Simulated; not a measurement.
**CH5AlBN: a spread of methods and bases**

How do the results and run time of CH5AlBN respond when the settings are drawn wide?

Program: an electronic-structure code, Gaussian basis. Level of theory: the settings change from run to run. These are calculated values, not measurements.

## (1) The molecule

The geometry comes from an earlier relaxation with PBE0-D4 in a triple-zeta def2 set; it is a stationary point, not always the lowest conformer.

SMILES `[NH2][Al]1[BH][CH2]1`, 9 atoms, charge 0, spin multiplicity 1.

Atoms are counted from 1 here; the program's logs count them from 0.

Bond lengths: N1–Al2 1.765 Å, N1–H5 1.007 Å, N1–H6 1.007 Å, Al2–B3 1.961 Å, Al2–C4 2.146 Å, B3–C4 1.463 Å, B3–H7 1.185 Å, C4–H8 1.109 Å, C4–H9 1.091 Å. Angles: Al2–N1–H5 123.7°, Al2–N1–H6 126.2°, H5–N1–H6 110.1°, N1–Al2–B3 162.4°, N1–Al2–C4 121.0°, B3–Al2–C4 41.4°, Al2–B3–C4 76.1°, Al2–B3–H7 149.0°, C4–B3–H7 132.2°, Al2–C4–B3 62.5°, Al2–C4–H8 68.5°, Al2–C4–H9 167.0°, B3–C4–H8 128.5°, B3–C4–H9 124.4°, H8–C4–H9 106.8°.

As a file:

```mol
CH5AlBN
  3D, bonds by distance, orders not assigned

  9  9  0  0  0  0  0  0  0  0999 V2000
   -0.7353    1.5274   -1.1740 N   0  0
    0.4663    0.3579   -0.6222 Al  0  0
    1.3567   -1.0826    0.3664 B   0  0
    0.0240   -1.0153    0.9668 C   0  0
   -0.6858    2.0038   -2.0600 H   0  0
   -1.5408    1.8410   -0.6567 H   0  0
    2.3622   -1.6028    0.7167 H   0  0
   -0.9002   -0.5687    0.5465 H   0  0
   -0.2585   -1.5072    1.8991 H   0  0
  1  2  8  0
  2  3  8  0
  3  4  8  0
  1  5  8  0
  1  6  8  0
  3  7  8  0
  4  8  8  0
  4  9  8  0
  2  4  8  0
M  END
```

## (2) B2GP-PLYP/STO-3G

This run has multiplicity 3, atoms shaken by 0.08 Å, high accuracy.

in.yaml

```yaml
crystal:
  periodic: [false, false, false]
  atoms:
    - {symbol: N, position_ang: [-0.709251, 1.480622, -1.161448]}
    - {symbol: Al, position_ang: [0.423089, 0.222845, -0.721125]}
    - {symbol: B, position_ang: [1.409382, -1.131428, 0.358454]}
    - {symbol: C, position_ang: [-0.133967, -1.059332, 1.041215]}
    - {symbol: H, position_ang: [-0.698116, 1.942194, -2.095857]}
    - {symbol: H, position_ang: [-1.518858, 1.841700, -0.682214]}
    - {symbol: H, position_ang: [2.331907, -1.644847, 0.758052]}
    - {symbol: H, position_ang: [-0.747059, -0.494829, 0.488169]}
    - {symbol: H, position_ang: [-0.119558, -1.530447, 1.830312]}
basis:
  gaussian: {orbitals: STO-3G}
magnetization: {spin_polarized: true, initial_magnetization: 2}
hamiltonian: {xc: {name: B2GP-PLYP}}
accuracy: high
```

Command:

```
dft run in.yaml --threads 2 --pin off --events-out ev --progress --plain --max-ram 4352MiB
```

The program printed:

```text
Functional definition: B2GP-PLYP
  name "B2GP-PLYP"
  cite "Karton, Tarnopolsky, Lamère, Schatz & Martin, J. Phys. Chem. A 112, 12868 (2008) doi:10.1021/jp801805p"
  cite "Becke, Phys. Rev. A 38, 3098 (1988) doi:10.1103/PhysRevA.38.3098"
  cite "Lee, Yang & Parr, Phys. Rev. B 37, 785 (1988) doi:10.1103/PhysRevB.37.785"
  parameter a = 0.65
  parameter c = 0.36
  exchange = (1 - a)*b88_x + a*exact_x
  correlation = (1 - c)*lyp_c + c*(mp2_os + mp2_ss)
575 factors; integrals over basis functions are off by at most 6.3e-9 eV
mean field evaluation 1: about -9737.1175 eV, gradient 1.8e1 eV
mean field evaluation 2: about -9737.1495 eV, gradient 1.8e1 eV
mean field evaluation 4: about -9739.5972 eV, gradient 1.6e0 eV
mean field evaluation 8: about -9739.7056 eV, gradient 2.2e-1 eV
mean field evaluation 16: about -9739.7091 eV, gradient 5.1e-4 eV
mean field evaluation 32: about -9739.7091 eV, gradient 2.7e-8 eV
mean field -9739.70912620 eV, -357.9277085759 hartree, gradient 2.7e-8 eV, S^2 2.019499; 2 other end points of the search recorded, 0 dependent functions left out
8 core orbitals not correlated: weight in the atoms' cores, before any rotation towards them, 0.999 or more for the frozen orbitals, at most 0.000 for the correlated occupied ones
reference -9739.70914273 eV, -357.9277091833 hartree; 11, 9 occupied and 10, 12 virtual orbitals, 575 factors
second order -4.56551613 eV of doubles, -0.00000000 eV of singles
Total energy: -9741.35272853 eV, -357.9881098475 hartree
```

It took 2.8 s on 2 threads of Arm Neoverse V2, shared host.

⟨S²⟩ 2.019.

## (3) SPW92/def2-mTZVP

Options: charge -1, multiplicity 2.

in.yaml

```yaml
crystal:
  periodic: [false, false, false]
  atoms:
    - {symbol: N, position_ang: [-0.735334, 1.527428, -1.173953]}
    - {symbol: Al, position_ang: [0.466276, 0.357920, -0.622216]}
    - {symbol: B, position_ang: [1.356704, -1.082574, 0.366428]}
    - {symbol: C, position_ang: [0.023957, -1.015275, 0.966797]}
    - {symbol: H, position_ang: [-0.685834, 2.003842, -2.059966]}
    - {symbol: H, position_ang: [-1.540785, 1.841034, -0.656741]}
    - {symbol: H, position_ang: [2.362229, -1.602785, 0.716683]}
    - {symbol: H, position_ang: [-0.900218, -0.568682, 0.546527]}
    - {symbol: H, position_ang: [-0.258496, -1.507209, 1.899140]}
basis:
  gaussian: {orbitals: def2-mTZVP}
total_charge: -1
magnetization: {spin_polarized: true, initial_magnetization: 1}
hamiltonian: {xc: {name: SPW92}}
output: {forces: true}
```

The command is unchanged.

The program printed (excerpt; [...] marks lines left out):

```text
Functional definition: SPW92
  name "SPW92"
  cite "Dirac, Proc. Camb. Phil. Soc. 26, 376 (1930) doi:10.1017/S0305004100016108"
  cite "Slater, Phys. Rev. 81, 385 (1951) doi:10.1103/PhysRev.81.385"
  cite "Perdew & Wang, Phys. Rev. B 45, 13244 (1992) doi:10.1103/PhysRevB.45.13244"
[...]
947 factors; their error is unknown
[...]
mean field -9822.25073657 eV, -360.9610568083 hartree, gradient 3.2e-5 eV, S^2 0.751463; 4 other end points of the search recorded, 0 dependent functions left out
[...]
reference -9822.25077746 eV, -360.9610583111 hartree; 19, 18 occupied and 75, 76 virtual orbitals, 947 factors
Total energy: -9822.25077746 eV, -360.9610583111 hartree
Atom 0 at    -0.735334     1.527428    -1.173953 Å, force    -0.211862    -0.362484     0.512009 eV/Å
Atom 1 at     0.466276     0.357920    -0.622216 Å, force     1.326464     0.474916    -1.362877 eV/Å
Atom 2 at     1.356704    -1.082574     0.366428 Å, force    -0.588177    -0.095278     0.102086 eV/Å
Atom 3 at     0.023957    -1.015275     0.966797 Å, force     0.838596    -0.556516     0.266415 eV/Å
Atom 4 at    -0.685834     2.003842    -2.059966 Å, force     0.327202     0.301422    -0.853945 eV/Å
Atom 5 at    -1.540785     1.841034    -0.656741 Å, force    -1.193316     0.413703     0.708201 eV/Å
Atom 6 at     2.362229    -1.602785     0.716683 Å, force     0.293332    -0.274084     0.333927 eV/Å
Atom 7 at    -0.900218    -0.568682     0.546527 Å, force    -0.472497     0.237909    -0.207058 eV/Å
Atom 8 at    -0.258496    -1.507209     1.899140 Å, force    -0.319742    -0.139589     0.501242 eV/Å
Dipole moment:    -0.535722     0.102008     0.231127 e Å
```

Wall time 1.6 s (2 threads of Arm Neoverse V2, shared host).

Largest force 1.960 eV/Å, ⟨S²⟩ 0.751.

## (4) r2SCAN/aug-cc-pVTZ

This run has coordinates scaled by 1.25, a point charge of -1.00 e beside it, rVV10 dispersion.

in.yaml

```yaml
crystal:
  periodic: [false, false, false]
  atoms:
    - {symbol: N, position_ang: [-0.919167, 1.909285, -1.467441]}
    - {symbol: Al, position_ang: [0.582845, 0.447399, -0.777770]}
    - {symbol: B, position_ang: [1.695880, -1.353218, 0.458035]}
    - {symbol: C, position_ang: [0.029947, -1.269094, 1.208496]}
    - {symbol: H, position_ang: [-0.857293, 2.504803, -2.574958]}
    - {symbol: H, position_ang: [-1.925982, 2.301292, -0.820926]}
    - {symbol: H, position_ang: [2.952786, -2.003481, 0.895853]}
    - {symbol: H, position_ang: [-1.125272, -0.710853, 0.683159]}
    - {symbol: H, position_ang: [-0.323120, -1.884011, 2.373925]}
basis:
  gaussian: {orbitals: aug-cc-pVTZ, point_charges: [{charge: -1.00, position_ang: [5.960, 0.387, 0.451]}]}
hamiltonian: {xc: {name: r2SCAN}, dispersion: rvv10}
output: {forces: true}
```

Same command.

The program printed (excerpt; [...] marks lines left out):

```text
Functional definition: r2SCAN+rVV10
  name "r2SCAN+rVV10"
  cite "Furness, Kaplan, Ning, Perdew & Sun, J. Phys. Chem. Lett. 11, 8208 (2020) doi:10.1021/acs.jpclett.0c02405"
  cite "Furness, Kaplan, Ning, Perdew & Sun, J. Phys. Chem. Lett. 11, 9248 (2020) doi:10.1021/acs.jpclett.0c03077"
  cite "Vydrov & Van Voorhis, J. Chem. Phys. 133, 244103 (2010) doi:10.1063/1.3521275"
  cite "Sabatini, Gorni & de Gironcoli, Phys. Rev. B 87, 041108(R) (2013) doi:10.1103/PhysRevB.87.041108"
  cite "Ning et al., Phys. Rev. B 106, 075422 (2022) doi:10.1103/PhysRevB.106.075422"
  parent "r2scan"
[...]
1309 factors; their error is unknown
[...]
mean field -9870.67887479 eV, -362.7407580622 hartree, gradient 8.7e-5 eV, S^2 0.000000; 0 other end points of the search recorded, 0 dependent functions left out
[...]
reference -9870.67890087 eV, -362.7407590205 hartree; 18, 18 occupied and 285, 285 virtual orbitals, 1309 factors
Total energy: -9870.67890087 eV, -362.7407590205 hartree
Atom 0 at    -0.919167     1.909285    -1.467441 Å, force    -1.379219     1.448439    -0.724614 eV/Å
Atom 1 at     0.582845     0.447399    -0.777770 Å, force    -1.365172     0.534289     0.445671 eV/Å
Atom 2 at     1.695880    -1.353218     0.458035 Å, force    -3.306581    -0.169077     2.477641 eV/Å
Atom 3 at     0.029947    -1.269094     1.208496 Å, force     0.569172    -0.109213    -0.329310 eV/Å
Atom 4 at    -0.857293     2.504803    -2.574958 Å, force    -0.359619    -2.399864     4.656963 eV/Å
Atom 5 at    -1.925982     2.301292    -0.820926 Å, force     4.166593    -1.522149    -2.769936 eV/Å
Atom 6 at     2.952786    -2.003481     0.895853 Å, force    -3.039097     1.948321    -1.306336 eV/Å
Atom 7 at    -1.125272    -0.710853     0.683159 Å, force     3.637857    -1.592057     1.237041 eV/Å
Atom 8 at    -0.323120    -1.884011     2.373925 Å, force     1.165231     1.885704    -3.663397 eV/Å
Dipole moment:     0.489232     0.213945    -0.174044 e Å
```

It took 12 s on 2 threads of Arm Neoverse V2, shared host; peak memory 0.43 GiB.

Largest force 5.251 eV/Å, dipole 2.70 D.

## (5) B97M-V/cc-pVTZ-DK

Options: multiplicity 3.

in.yaml

```yaml
crystal:
  periodic: [false, false, false]
  atoms:
    - {symbol: N, position_ang: [-0.735334, 1.527428, -1.173953]}
    - {symbol: Al, position_ang: [0.466276, 0.357920, -0.622216]}
    - {symbol: B, position_ang: [1.356704, -1.082574, 0.366428]}
    - {symbol: C, position_ang: [0.023957, -1.015275, 0.966797]}
    - {symbol: H, position_ang: [-0.685834, 2.003842, -2.059966]}
    - {symbol: H, position_ang: [-1.540785, 1.841034, -0.656741]}
    - {symbol: H, position_ang: [2.362229, -1.602785, 0.716683]}
    - {symbol: H, position_ang: [-0.900218, -0.568682, 0.546527]}
    - {symbol: H, position_ang: [-0.258496, -1.507209, 1.899140]}
basis:
  gaussian: {orbitals: cc-pVTZ-DK}
magnetization: {spin_polarized: true, initial_magnetization: 2}
hamiltonian: {xc: {name: B97M-V}}
```

Same command.

The program printed (excerpt; [...] marks lines left out):

```text
Functional definition: B97M-V
  name "B97M-V"
  cite "Mardirossian & Head-Gordon, J. Chem. Phys. 142, 074111 (2015) doi:10.1063/1.4907719"
  cite "Becke, J. Chem. Phys. 107, 8554 (1997) doi:10.1063/1.475007"
  cite "Vydrov & Van Voorhis, J. Chem. Phys. 133, 244103 (2010) doi:10.1063/1.3521275"
  # Of w^i u^j: cxij and so on, Table III.
[...]
  gx(w, u) = cx00 + cx01*u + cx02*u^2 + (cx10 + cx11*u)*w
  gss(w, u) = css00 + css02*u^2 + css10*w + (css32*w^3 + css42*w^4)*u^2
  gos(w, u) = cos00 + cos01*u + cos03*u^3 + cos10*w + cos32*w^3*u^2
[...]
      + integral(e_c_pw_mod_opposite_spin*gos(b97_w_opposite, b97_u_opposite)) + vv10(b, c)
1126 factors; their error is unknown
[...]
mean field -9890.68970791 eV, -363.4761426156 hartree, gradient 1.9e-5 eV, S^2 2.007695; 8 other end points of the search recorded, 0 dependent functions left out
reference -9890.68977366 eV, -363.4761450318 hartree; 19, 17 occupied and 175, 177 virtual orbitals, 1126 factors
Total energy: -9890.68977366 eV, -363.4761450318 hartree
Relativity: scalar
```

Wall time 31 s (2 threads of Arm Neoverse V2, shared host); peak memory 0.49 GiB.

⟨S²⟩ 2.008.

[end of part 1 of 2]
